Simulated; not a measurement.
# CoSi3Ru2: properties of a relaxed candidate, part 2 of 2

Aim: for this structure of CoSi3Ru2, get its elastic tensor and see how the gap depends on the functional.

DFT PBE, scalar-relativistic, plane waves, PAW. The steps go on from the part before.

## Step 3: The same geometry with r2SCAN

Input file input.yaml:

```yaml
crystal:
  lattice:
    - [2.9168270753, 0.0, 0.0]
    - [0.0, 2.9168270753, 0.0]
    - [0.0, 0.0, 8.4968711208]
  atoms:
    - { symbol: Co, position: [0.0, 0.0, 0.0], spin: 3.0 }
    - { symbol: Si, position: [0.5, 0.5, 0.8469695209] }
    - { symbol: Si, position: [0.5, 0.5, 0.1530304791] }
    - { symbol: Si, position: [0.5, 0.5, 0.5] }
    - { symbol: Ru, position: [0.0, 0.0, 0.6738698755], spin: 1.0 }
    - { symbol: Ru, position: [0.0, 0.0, 0.3261301245], spin: 1.0 }
basis:
  ecutwfc: 500
kpoints:
  mp_grid: { grid: [12, 12, 6] }
  band_path:
    path:
      - [[0.0, 0.0, 0.0], [0.0, 0.5, 0.0], [0.5, 0.5, 0.0], [0.0, 0.0, 0.0], [0.0, 0.0, 0.5], [0.0, 0.5, 0.5], [0.5, 0.5, 0.5], [0.0, 0.0, 0.5]]
      - [[0.0, 0.5, 0.0], [0.0, 0.5, 0.5]]
      - [[0.5, 0.5, 0.0], [0.5, 0.5, 0.5]]
    npoints: 14
hamiltonian:
  xc: r2scan
scf:
  occupations: { method: gaussian, width: 0.1 }
  n_extra_bands: 15
output:
  forces: true
  stress: true
  eigenvalues: true
  populations: true
  dos: { projected: true, de: 0.02, nscf_kmesh: { grid: [15, 15, 8] } }
  bader: true
  write_density: true
  write_potential: true
  elf: true
  volumetric_format: npy
magnetization:
  spin_polarized: true
```

On the command line:

```sh
$ dft run input.yaml --threads 1 --pin off --max-ram 2560MiB --backend cpu --events-out ev --progress --plain --runs-dir out
```

The log of the run:

```text
Warning: RAYON_NUM_THREADS=1 ignored (pool sized by the plan → 1); use --threads N
scf.n_extra_bands = 15 over 31 filled bands (N_el = 61.0): the run solves 46 bands
Engine: dft, x86_64-unknown-linux-gnu
Pseudopotentials: kind: paw
Pseudopotential: Co, paw, valence charge 17, recommended cutoff 500 eV (meta_gga), Co.paw
Pseudopotential: Si, paw, valence charge 4, recommended cutoff 500 eV (meta_gga), Si.paw
Pseudopotential: Ru, paw, valence charge 16, recommended cutoff 500 eV (meta_gga), Ru.paw
Functional definition: r2SCAN
  parameter k0 = 0.174
  parameter k1 = 0.065
  parameter a1 = 4.9479
  exchange = r2scan_x(k0 = k0, k1 = k1, a1 = a1)
  correlation = r2scan_c
Crystal: 6 atoms, lattice volume = 72.290 Å³
Basis set: ecut = 500 eV, 1863 PW (Γ), exchange–correlation on 96×96×256 points (64 copies of the dense FFT grid, shifted against one another)
Bands: 46, of which v1, the nominal top of the filled ones, is band 31 counted from 1 (30 counted from 0)
Symmetry: 16 space group operations
Space group: P4/mmm (ITA 123), of the structure as read, at distance tolerance 4.2e-5 Å
Magnetic group: BNS 123.339 (UNI 999), of the structure as read, at distance tolerance 4.2e-5 Å
k-points: 112 of 864
Non-local potential: Co, projectors of the file, l = 0: 3, l = 1: 2, l = 2: 3, l = 3: 1
Non-local potential: Si, projectors of the file, l = 0: 2, l = 1: 2, l = 2: 2
Non-local potential: Ru, projectors of the file, l = 0: 3, l = 1: 2, l = 2: 2, l = 3: 1
PAW form: soft (Blöchl's): semilocal exchange-correlation on the pseudo side does not see the compensation charge
PAW frozen core: Co, regenerated for the run's functional (the file was generated under x = pbe(κ = 0.804, μ = 0.2195149727645171), c = pbe(β = 0.06672455060314922))
PAW frozen core: Si, regenerated for the run's functional (the file was generated under x = pbe(κ = 0.804, μ = 0.2195149727645171), c = pbe(β = 0.06672455060314922))
PAW frozen core: Ru, regenerated for the run's functional (the file was generated under x = pbe(κ = 0.804, μ = 0.2195149727645171), c = pbe(β = 0.06672455060314922))
PAW one-centre angular grid: Co, 590 points (default); XC on 160 Gauss nodes
PAW one-centre angular grid: Si, 302 points (default); XC on 160 Gauss nodes
PAW one-centre angular grid: Ru, 590 points (default); XC on 160 Gauss nodes
Initial density: superposition of atomic densities (chi_scale 0.1, normalization cell)
Starting moments: Σ|m| = 5 μB on 3 of 6 sites
Initial wavefunctions: pseudopotential atomic-orbital guess
Functional: x = r2scan, c = r2scan; τ floored in thin density (d = 2e-4 eV/Å³)
SCF iter   1: F=—  HF=-18832.134404 eV  |F-HF|=—  |Δ(HF+E_count)|=         —  Δρ=7.73e-2 (↑7.73e-2 ↓3.95e-2)  dr2=7.60e0  dr2_τ=1.19e-1  dr2_m=9.06e-1  M=2.264 μB ∫|m|=3.298 μB  β_m=0.55  ethr=3.10e-3  ⟨swp⟩=5.6  Hψ=41112  notcnv=0  defer=201
Mixer restart at iter 1: flushing history
preconditioner: auto → Kerker (q_TF=auto, 2.652 Å⁻¹)  [metal: Δε(μ)=0.005 eV  Ē_g=10.805 eV  σ=0.100 eV  W_gap=0.03  n_scr=26 (ndim 8)  ℏωp=26.6 eV  f_vac=0.000  D(μ)=3.30/eV (n_scr^D=26)]
spin=Collinear: Kerker preconditioning applied to the charge; magnetization (m = ρ↑ − ρ↓) channel mixes plain (no charge-response kernel on spin).
SCF iter   2: F=—  HF=-18830.592955 eV  |F-HF|=—  |Δ(HF+E_count)|=    1.54e0  Δρ=4.22e-2 (↑4.22e-2 ↓3.89e-2)  dr2=2.97e0  dr2_τ=2.65e-2  dr2_m=5.58e-1  M=1.732 μB ∫|m|=2.949 μB  β_m=0.64  ethr=3.10e-3  ⟨swp⟩=2.2  Hψ=16660  notcnv=0  defer=1883  κ⁻¹=1.0e0(r=1)
SCF iter   3: F=—  HF=-18831.456951 eV  |F-HF|=—  |Δ(HF+E_count)|=   8.64e-1  Δρ=2.94e-2 (↑1.82e-2 ↓2.94e-2)  dr2=1.07e0  dr2_τ=1.52e-2  dr2_m=2.00e-1  M=1.314 μB ∫|m|=2.528 μB  β_m=1.00  ethr=3.10e-3  ⟨swp⟩=2.5  Hψ=14794  notcnv=0  defer=1884  κ⁻¹=1.1e-1(r=2)
SCF iter   4: F=—  HF=-18832.689770 eV  |F-HF|=—  |Δ(HF+E_count)|=    1.23e0  Δρ=1.26e-2 (↑8.75e-3 ↓1.26e-2)  dr2=4.41e-1  dr2_τ=1.46e-3  dr2_m=1.56e-2  M=1.177 μB ∫|m|=2.026 μB  β_m=1.00  ethr=1.75e-3  ⟨swp⟩=2.1  Hψ=15073  notcnv=0  defer=1964  κ⁻¹=1.4e-2(r=3)
SCF iter   5: F=—  HF=-18833.145941 eV  |F-HF|=—  |Δ(HF+E_count)|=   4.56e-1  Δρ=7.74e-3 (↑6.86e-3 ↓7.74e-3)  dr2=1.84e-1  dr2_τ=1.09e-3  dr2_m=1.53e-2  M=1.106 μB ∫|m|=1.656 μB  β_m=1.00  ethr=7.24e-4  ⟨swp⟩=2.0  Hψ=13129  notcnv=0  defer=1963  κ⁻¹=6.0e-3(r=4)
SCF iter   6: F=—  HF=-18833.131754 eV  |F-HF|=—  |Δ(HF+E_count)|=         —  Δρ=7.29e-3 (↑5.18e-3 ↓7.29e-3)  dr2=3.34e-2  dr2_τ=1.39e-3  dr2_m=3.26e-3  M=1.032 μB ∫|m|=1.311 μB  β_m=1.00  ethr=3.02e-4  ⟨swp⟩=2.1  Hψ=17702  notcnv=0  defer=2011
Mixer restart at iter 6: flushing history
SCF iter   7: F=—  HF=-18833.187326 eV  |F-HF|=—  |Δ(HF+E_count)|=   5.56e-2  Δρ=5.15e-3 (↑4.74e-3 ↓5.15e-3)  dr2=2.53e-2  dr2_τ=9.11e-4  dr2_m=1.82e-4  M=1.033 μB ∫|m|=1.290 μB  β_m=1.00  ethr=5.47e-5  ⟨swp⟩=2.1  Hψ=14149  notcnv=0  defer=1992  κ⁻¹=1.0e0(r=1)
SCF iter   8: F=—  HF=-18833.236380 eV  |F-HF|=—  |Δ(HF+E_count)|=   4.91e-2  Δρ=3.45e-3 (↑3.23e-3 ↓3.45e-3)  dr2=1.59e-2  dr2_τ=3.71e-4  dr2_m=2.13e-5  M=1.031 μB ∫|m|=1.287 μB  β_m=1.00  ethr=4.15e-5  ⟨swp⟩=2.0  Hψ=18501  notcnv=0  defer=1999  κ⁻¹=1.2e-1(r=2)
SCF iter   9: F=—  HF=-18833.260292 eV  |F-HF|=—  |Δ(HF+E_count)|=   2.39e-2  Δρ=1.51e-3 (↑1.25e-3 ↓1.51e-3)  dr2=5.25e-3  dr2_τ=4.61e-5  dr2_m=1.33e-5  M=1.027 μB ∫|m|=1.297 μB  β_m=1.00  ethr=2.61e-5  ⟨swp⟩=2.0  Hψ=18398  notcnv=0  defer=2000  κ⁻¹=2.7e-2(r=3)
SCF iter  10: F=—  HF=-18833.260439 eV  |F-HF|=—  |Δ(HF+E_count)|=   1.47e-4  Δρ=5.23e-4 (↑5.23e-4 ↓3.94e-4)  dr2=1.76e-4  dr2_τ=8.71e-6  dr2_m=5.66e-5  M=1.027 μB ∫|m|=1.308 μB  β_m=1.00  ethr=8.60e-6  ⟨swp⟩=2.0  Hψ=13677  notcnv=0  defer=2002  κ⁻¹=6.3e-3(r=4)
SCF iter  11: F=—  HF=-18833.260522 eV  |F-HF|=—  |Δ(HF+E_count)|=   8.34e-5  Δρ=2.49e-4 (↑2.41e-4 ↓2.49e-4)  dr2=5.31e-5  dr2_τ=2.04e-6  dr2_m=5.24e-6  M=1.028 μB ∫|m|=1.298 μB  β_m=1.00  ethr=2.89e-7  ⟨swp⟩=2.0  Hψ=17230  notcnv=0  defer=1997  κ⁻¹=1.8e-3(r=5)
SCF iter  12: F=—  HF=-18833.260647 eV  |F-HF|=—  |Δ(HF+E_count)|=   1.25e-4  Δρ=1.76e-4 (↑1.49e-4 ↓1.76e-4)  dr2=3.04e-5  dr2_τ=6.46e-7  dr2_m=6.82e-7  M=1.027 μB ∫|m|=1.296 μB  β_m=1.00  ethr=8.70e-8  ⟨swp⟩=2.1  Hψ=13370  notcnv=0  defer=1997  κ⁻¹=3.2e-4(r=6)
SCF iter  13: F=—  HF=-18833.260714 eV  |F-HF|=—  |Δ(HF+E_count)|=   6.68e-5  Δρ=1.09e-4 (↑9.50e-5 ↓1.09e-4)  dr2=1.72e-5  dr2_τ=4.40e-7  dr2_m=5.71e-7  M=1.027 μB ∫|m|=1.296 μB  β_m=1.00  ethr=4.98e-8  ⟨swp⟩=2.2  Hψ=16100  notcnv=0  defer=1995  κ⁻¹=6.4e-5(r=7)
SCF iter  14: F=—  HF=-18833.260718 eV  |F-HF|=—  |Δ(HF+E_count)|=   4.10e-6  Δρ=4.03e-5 (↑3.87e-5 ↓4.03e-5)  dr2=3.62e-6  dr2_τ=6.36e-8  dr2_m=4.67e-7  M=1.027 μB ∫|m|=1.296 μB  β_m=1.00  ethr=2.82e-8  ⟨swp⟩=2.2  Hψ=16754  notcnv=0  defer=1987  κ⁻¹=2.7e-5(r=8)
SCF iter  15: F=—  HF=-18833.260718 eV  |F-HF|=—  |Δ(HF+E_count)|=   4.87e-7  Δρ=1.91e-5 (↑1.82e-5 ↓1.91e-5)  dr2=9.13e-7  dr2_τ=1.09e-8  dr2_m=7.03e-8  M=1.027 μB ∫|m|=1.295 μB  β_m=1.00  ethr=5.93e-9  ⟨swp⟩=2.0  Hψ=14749  notcnv=0  defer=1987  κ⁻¹=7.7e-6(r=8)
SCF iter  16: F=—  HF=-18833.260719 eV  |F-HF|=—  |Δ(HF+E_count)|=   1.47e-7  Δρ=1.14e-5 (↑9.29e-6 ↓1.14e-5)  dr2=1.91e-7  dr2_τ=3.87e-9  dr2_m=2.72e-8  M=1.027 μB ∫|m|=1.295 μB  β_m=1.00  ethr=1.50e-9  ⟨swp⟩=2.4  Hψ=16493  notcnv=0  defer=1987  κ⁻¹=9.9e-6(r=8)
SCF iter  17: F=—  HF=-18833.260719 eV  |F-HF|=—  |Δ(HF+E_count)|=   1.17e-7  Δρ=4.45e-6 (↑4.45e-6 ↓4.08e-6)  dr2=2.04e-8  dr2_τ=4.15e-10  dr2_m=4.93e-9  M=1.027 μB ∫|m|=1.295 μB  β_m=1.00  ethr=3.13e-10  ⟨swp⟩=2.0  Hψ=15307  notcnv=0  defer=1987  κ⁻¹=5.1e-6(r=8)
SCF iter  18: F=—  HF=-18833.260719 eV  |F-HF|=—  |Δ(HF+E_count)|=   4.05e-8  Δρ=2.43e-6 (↑2.43e-6 ↓2.28e-6)  dr2=7.33e-9  dr2_τ=8.89e-11  dr2_m=3.31e-10  M=1.027 μB ∫|m|=1.295 μB  β_m=1.00  ethr=3.35e-11  ⟨swp⟩=2.0  Hψ=16988  notcnv=0  defer=1987  κ⁻¹=1.1e-5(r=8)
SCF iter  19: F=-18833.260719 eV  HF=-18833.260719 eV  |F-HF|=2.58e-8  |Δ(HF+E_count)|=   2.49e-8  Δρ=5.51e-6 (↑3.52e-6 ↓5.51e-6)  dr2=3.96e-8  dr2_τ=2.82e-10  dr2_m=1.40e-9  M=1.027 μB ∫|m|=1.295 μB  ethr=1.20e-11  ⟨swp⟩=11.4  Hψ=69750  notcnv=0
SCF 1 converged in 19 iterations: F = -18833.260719 eV  dr2 = 3.96e-8
this state was not tested for a lower state beside it, because the mixer in use, unlike msr1, does not test its closes by its own steps (another_mixer; see scf.mixing.algorithm and scf.lower_state_search)
NSCF: frozen V_eff on 129 k-points
NSCF: frozen V_eff on 180 k-points
SCF converged after 19 iterations
Magnetization: 1.0267 μB (31.0133 up, 29.9867 down)
Absolute magnetization: 1.2972 μB (∫|ρ↑−ρ↓|, with the PAW one-centre terms)
Spin contamination: 0.0853 ħ² per cell (⟨S²⟩ above its minimum at these occupations)
Per-site moments (μB) at R_I (Å): [(1.1035526211620323, 1.0057447777712742), (0.009527895445275589, 1.0057447777712742), (0.0095278954452755, 1.0057447777712742), (-0.0019784068957895, 1.046523384877581), (-0.01021611285442983, 1.0449536558866592), (-0.010216112854429608, 1.0449536558866594)]
Free energy (F): -18833.260719 eV
Harris-Foulkes:  -18833.260719 eV  (|F-HF|=2.58e-8)
Internal energy: -18833.256615 eV  (E = F + TS)
E sigma→0 (E₀):  -18833.258667 eV
Entropy (-TS):   -0.004104 eV (-0.684 meV/atom)
Fermi energy:    18.626940 eV
--- Per-component energies (eV) ---
  E_band       = -435.973204
  E_kinetic    = 1625.649912
  E_local      = -6940.346417  (includes V_loc(G=0)·N_el)
  E_nonlocal   = 1216.084569
  E_hartree    = 2754.169477
  E_xc         = -688.544120
  E_vxc        = -927.162708  (∫ρ·V_xc dr)
  E_paw        = -10043.851963  (= ΣΔE_a)
  E_vpaw       = -978.546373  (= ΣTr[D̂ρ^β])
  E_aug_tail   = 0.000246  (compensation charges beyond the density's cutoff)
  E_vtau       = 60.028050  (kinetic-family band-sum trace: ∫τ·v_τ [+ j·A + Jᵃ·Aᵃ] dr)
  E_ewald      = -6755.271903
  E_core_change = -1.146416  (= ΣΔE_core)
  E_smearing   = -0.004104  (= −TS)
  E_closure    = 0.000000  (closes the sum)
  Σ components = -18833.260719   (vs F -18833.260719, Δ=0.00e0)
--- Forces (eV/Å), atoms counted from 1 ---
  atom   1  Co    -0.00000000     0.00000000     0.00000000
  atom   2  Si     0.00000000     0.00000000    -0.32169022
  atom   3  Si    -0.00000000     0.00000000     0.32169022
  atom   4  Si     0.00000000    -0.00000000     0.00000000
  atom   5  Ru     0.00000000     0.00000000    -0.14517660
  atom   6  Ru     0.00000000     0.00000000     0.14517660
  max |Σ_I F_I| component: 4.34e-19 eV/Å
--- Stress (GPa, compression-positive) ---
       -6.241219      -0.000000      -0.000000
       -0.000000      -6.241219      -0.000000
       -0.000000      -0.000000      -2.834939
  P = ⅓ Tr σ = -5.1058 GPa (-51.058 kbar)
--- Band table (eV; the first three rows and the last of 224) ---
  k-point 0 ↑: bands = ["-81.2565", "-56.4824", "-56.4717", "-43.1794", "-43.1794", "-42.9434", "-25.8683", "-25.7325", "-25.6179", "-25.6179", "-25.6059", "-25.6059", "4.3312", "6.5230", "6.8626", "11.9486", "12.0212", "13.4035", "13.5660", "14.0764", "14.1467", "15.4051", "15.4051", "15.5700", "15.5700", "16.2229", "17.2803", "17.2803", "17.7551", "17.9070", "17.9782", "19.4559", "20.9783", "20.9783", "22.2877", "24.6181", "24.7410", "24.7410", "24.7766", "24.7766", "25.8536", "26.9683", "27.2529", "29.1779", "30.6005", "31.0883"]
  k-point 1 ↑: bands = ["-81.2565", "-56.4824", "-56.4717", "-43.1794", "-43.1794", "-42.9434", "-25.8681", "-25.7326", "-25.6179", "-25.6179", "-25.6059", "-25.6059", "4.3867", "6.0375", "7.4390", "11.1578", "12.6593", "13.4281", "13.5806", "13.9430", "14.2573", "15.2649", "15.2649", "15.7797", "15.7797", "16.2230", "17.1696", "17.1696", "17.7531", "17.9090", "18.0592", "19.5065", "21.1400", "21.1400", "21.9985", "23.8625", "23.8625", "24.6056", "25.7139", "25.7139", "25.8120", "27.0912", "27.3302", "29.2607", "30.1460", "30.1460"]
  k-point 2 ↑: bands = ["-81.2565", "-56.4824", "-56.4717", "-43.1794", "-43.1794", "-42.9434", "-25.8678", "-25.7330", "-25.6179", "-25.6179", "-25.6059", "-25.6059", "4.5352", "5.5446", "8.1946", "10.3028", "13.0807", "13.4983", "13.6143", "13.7816", "14.3520", "15.1421", "15.1421", "16.1002", "16.1002", "16.2232", "16.8957", "16.8957", "17.7492", "17.9128", "18.2556", "19.6418", "21.3958", "21.5647", "21.5647", "23.0469", "23.0469", "24.5799", "25.7414", "26.7125", "26.7125", "27.2921", "27.4741", "28.9850", "28.9850", "29.3953"]
  k-point 111 ↓: bands = ["-79.4843", "-56.4410", "-56.4308", "-41.4464", "-41.4464", "-41.2732", "-25.8904", "-25.8904", "-25.8737", "-25.8737", "-25.7888", "-25.6666", "9.1989", "9.4677", "11.4410", "11.4410", "11.5840", "12.2447", "12.2447", "13.5017", "13.5017", "14.7501", "15.3272", "15.9117", "16.8536", "16.8536", "17.6875", "17.6875", "18.9537", "19.4302", "19.4424", "19.4952", "19.5142", "20.9113", "20.9584", "21.0026", "21.0026", "21.4445", "22.6113", "23.2413", "24.1908", "24.1908", "25.2002", "26.1547", "29.4421", "29.4421"]
--- Löwdin populations: 6 sites ---
  site symbol       q [e]    m [muB]
     0     Co     16.5385     1.0509
     1     Si      3.9413     0.0386
     2     Si      3.9413     0.0386
     3     Si      3.7805    -0.0087
     4     Ru     16.0650    -0.0165
     5     Ru     16.0650    -0.0165
  spilling = 0.010956 (of n_electrons = 61.000000)
--- Bader charges: 6 sites ---
  site symbol  charge [e]  shift [e]    m [muB]
     0     Co     -0.3008     0.0021     1.0745
     1     Si      0.5333     0.0023    -0.0036
     2     Si      0.5337     0.0023    -0.0036
     3     Si      0.7286     0.0023    -0.0040
     4     Ru     -0.7474     0.0024    -0.0183
     5     Ru     -0.7474     0.0024    -0.0183
  estimated error of the sums over rays = 7.3e-4 e
```

Run time: 5.9 min. Hardware: 1 thread of Intel Xeon at 2.70GHz, shared host; peak memory 1 GiB.

Per atom:

```csv
atom,moment in the atom's sphere (μB),Löwdin electrons,Bader charge (e),Bader volume (Å³)
Co1,1.10,16.54,-0.30,11.0
Si2,0.01,3.94,+0.53,10.5
Si3,0.01,3.94,+0.53,10.5
Si4,0.00,3.78,+0.73,9.9
Ru5,-0.01,16.07,-0.75,15.2
Ru6,-0.01,16.07,-0.75,15.2
```

The Löwdin counts miss 0.67 of the 61 electrons, which the atomic orbitals do not span, so they are no charges.

From bands.tsv, the levels nearest the Fermi level at the path's corners, in eV from the Fermi level:

| point | band 29 dn | band 30 up | band 30 dn | band 31 up | band 31 dn | band 32 up | band 32 dn | band 33 up |
| --- | --- | --- | --- | --- | --- | --- | --- | --- |
| Γ | -0.87 | -0.72 | -0.72 | -0.65 | 0.85 | 0.83 | 0.91 | 2.35 |
| X | -2.15 | -2.16 | -0.82 | -0.98 | 0.45 | 0.92 | 0.93 | 1.06 |
| M | 0.33 | 0.49 | 0.40 | 0.49 | 0.40 | 0.82 | 0.82 | 0.82 |
| Γ | -0.87 | -0.72 | -0.72 | -0.65 | 0.85 | 0.83 | 0.91 | 2.35 |
| Z | -0.89 | -0.71 | -0.71 | -0.25 | 1.11 | 1.12 | 1.29 | 2.42 |
| R | -1.40 | -1.78 | -1.30 | -1.28 | 0.46 | 0.67 | 0.94 | 1.24 |
| A | 0.33 | -0.77 | 0.80 | 0.29 | 0.81 | 0.83 | 0.87 | 0.88 |
| Z | -0.89 | -0.71 | -0.71 | -0.25 | 1.11 | 1.12 | 1.29 | 2.42 |
| X | -2.15 | -2.16 | -0.82 | -0.98 | 0.45 | 0.92 | 0.93 | 1.06 |
| R | -1.40 | -1.78 | -1.30 | -1.28 | 0.46 | 0.67 | 0.94 | 1.24 |
| M | 0.33 | 0.49 | 0.40 | 0.49 | 0.40 | 0.82 | 0.82 | 0.82 |
| A | 0.33 | -0.77 | 0.80 | 0.29 | 0.81 | 0.83 | 0.87 | 0.88 |

Counts of states by energy window (eV from the Fermi level), total and by projection:

```
from  to  total  Co 3d  Si 3s  Si 3p  Ru 4d
  -8  -7   1.30   0.07   0.09   0.67   0.34
  -7  -6   3.43   0.29   0.12   1.63   1.17
  -6  -5   3.56   0.49   0.08   1.39   1.48
  -5  -4   3.53   0.75   0.02   0.96   1.70
  -4  -3   4.84   1.50   0.02   0.45   2.66
  -3  -2   7.81   2.95   0.06   0.68   3.77
  -2  -1   4.84   1.44   0.10   0.45   2.60
  -1   0   1.45   0.34   0.14   0.31   0.52
   0   1   2.44   0.78   0.25   0.46   0.81
   1   2   3.39   0.39   0.36   0.94   1.48
   2   3   2.36   0.23   0.65   0.72   0.48
   3   4   2.45   0.15   0.47   0.87   0.41
   4   5   2.80   0.13   0.23   1.20   0.42
   5   6   2.74   0.10   0.12   1.31   0.35
```

A further 30 or so states lie below the table's range.

Density in a lattice plane of the grid's cell (edges 2.92 and 8.50 Å, at 0.000 of the third edge), which holds Co and Ru.

Ten even steps from '0' (0.25 e/Å³) to '9' (57.16 e/Å³):
```
20000000
00000000
00000000
00000000
00000000
11000001
11000001
00000000
00000000
00000000
00000000
00000000
11000001
11000001
00000000
00000000
00000000
00000000
20000000
93000003
```
Columns run along the first of these edges and rows up along the second, over one cell in 8 and 20 even steps from the bottom left corner. Atoms in the plane (fractional): Co at (0.00, 0.00), Ru at (0.00, 0.67), Ru at (0.00, 0.33).

ELF in the same plane.

Ten even steps from ' ' (0.15) to '@' (0.98):
```
##==    ::    ==
      ::::::    
....::::::::::..
    ..::::::..  
====....::....==
::++--  ..  --++
::++--  ..  --++
++==....::....==
    ....::....  
..::::::::::::::
    ....::....  
++==....::....==
::++--  ..  --++
::++--  ..  --++
====....::....==
    ..::::::..  
....::::::::::..
      ::::::    
##==    ::    ==
@@%%    ..    %%
```
Columns run along the first of these edges and rows up along the second, over one cell in 8 and 20 even steps from the bottom left corner. Atoms in the plane (fractional): Co at (0.00, 0.00), Ru at (0.00, 0.67), Ru at (0.00, 0.33).

Both are smooth fields of the valence electrons: close to the nuclei they are not physical.

Spin density (up less down) in a lattice plane of the grid's cell (edges 2.92 and 8.50 Å, at 0.000 of the third edge), which holds Co and Ru.

Ten even steps from ' ' (-0.02 e/Å³) to '@' (4.87 e/Å³):
```
::              
                
                
                
                
                
                
                
                
                
                
                
                
                
                
                
                
                
::              
@@--          --
```
Columns run along the first of these edges and rows up along the second, over one cell in 8 and 20 even steps from the bottom left corner. Atoms in the plane (fractional): Co at (0.00, 0.00), Ru at (0.00, 0.67), Ru at (0.00, 0.33).

Outside the cores ELF peaks at 0.65 on the Si–Ru line, 0.8 Å from Si; 0.62 on the Si–Co line, 1.0 Å from Si.

## Step 4: Comparison of the levels of theory

```csv
level,gap (eV),pressure (GPa),largest moment (μB),CPU time,against the first
PBE,0.00,0.0,0.00,2.5 min,× 1
r2SCAN,0.00,-5.1,1.10,5.9 min,× 2.4
```

All at the geometry relaxed with the first.

## Step 5: Results

What follows sums up all 2 parts.

```
                          quantity                                    value
       C11, C12, C44 (relaxed-ion)                         400, 167, 64 GPa
       C33, C13, C66 (relaxed-ion)                         427, 143, 64 GPa
      B, G, E (Hill) (relaxed-ion)                         237, 85, 228 GPa
       Poisson ratio (relaxed-ion)                                     0.34
                 Debye temperature                                    478 K
                      gap (r2SCAN)                             none (metal)
states at the Fermi level (r2SCAN)                     0.70 per eV per cell
            Bader charges (r2SCAN)  Co -0.30, Si +0.53 to +0.73, Ru -0.75 e
```

What this shows: It is stable against strain: the least eigenvalue of C is 64 GPa. By Pugh's rule of thumb B/G = 2.79 (over 1.75) points to a ductile solid; Young's modulus ranges from about 177 to 355 GPa with direction. All levels find a metal. At this fixed cell r2SCAN gives -5.1 GPa, so it would relax to a smaller volume. r2SCAN cost 2.4 times the CPU time of PBE on a shared host. The magnetic state reached may not be the lowest one. Some metallic runs here have no spin polarisation while others do, so their energies compare only roughly. Other magnetic orders were not searched.
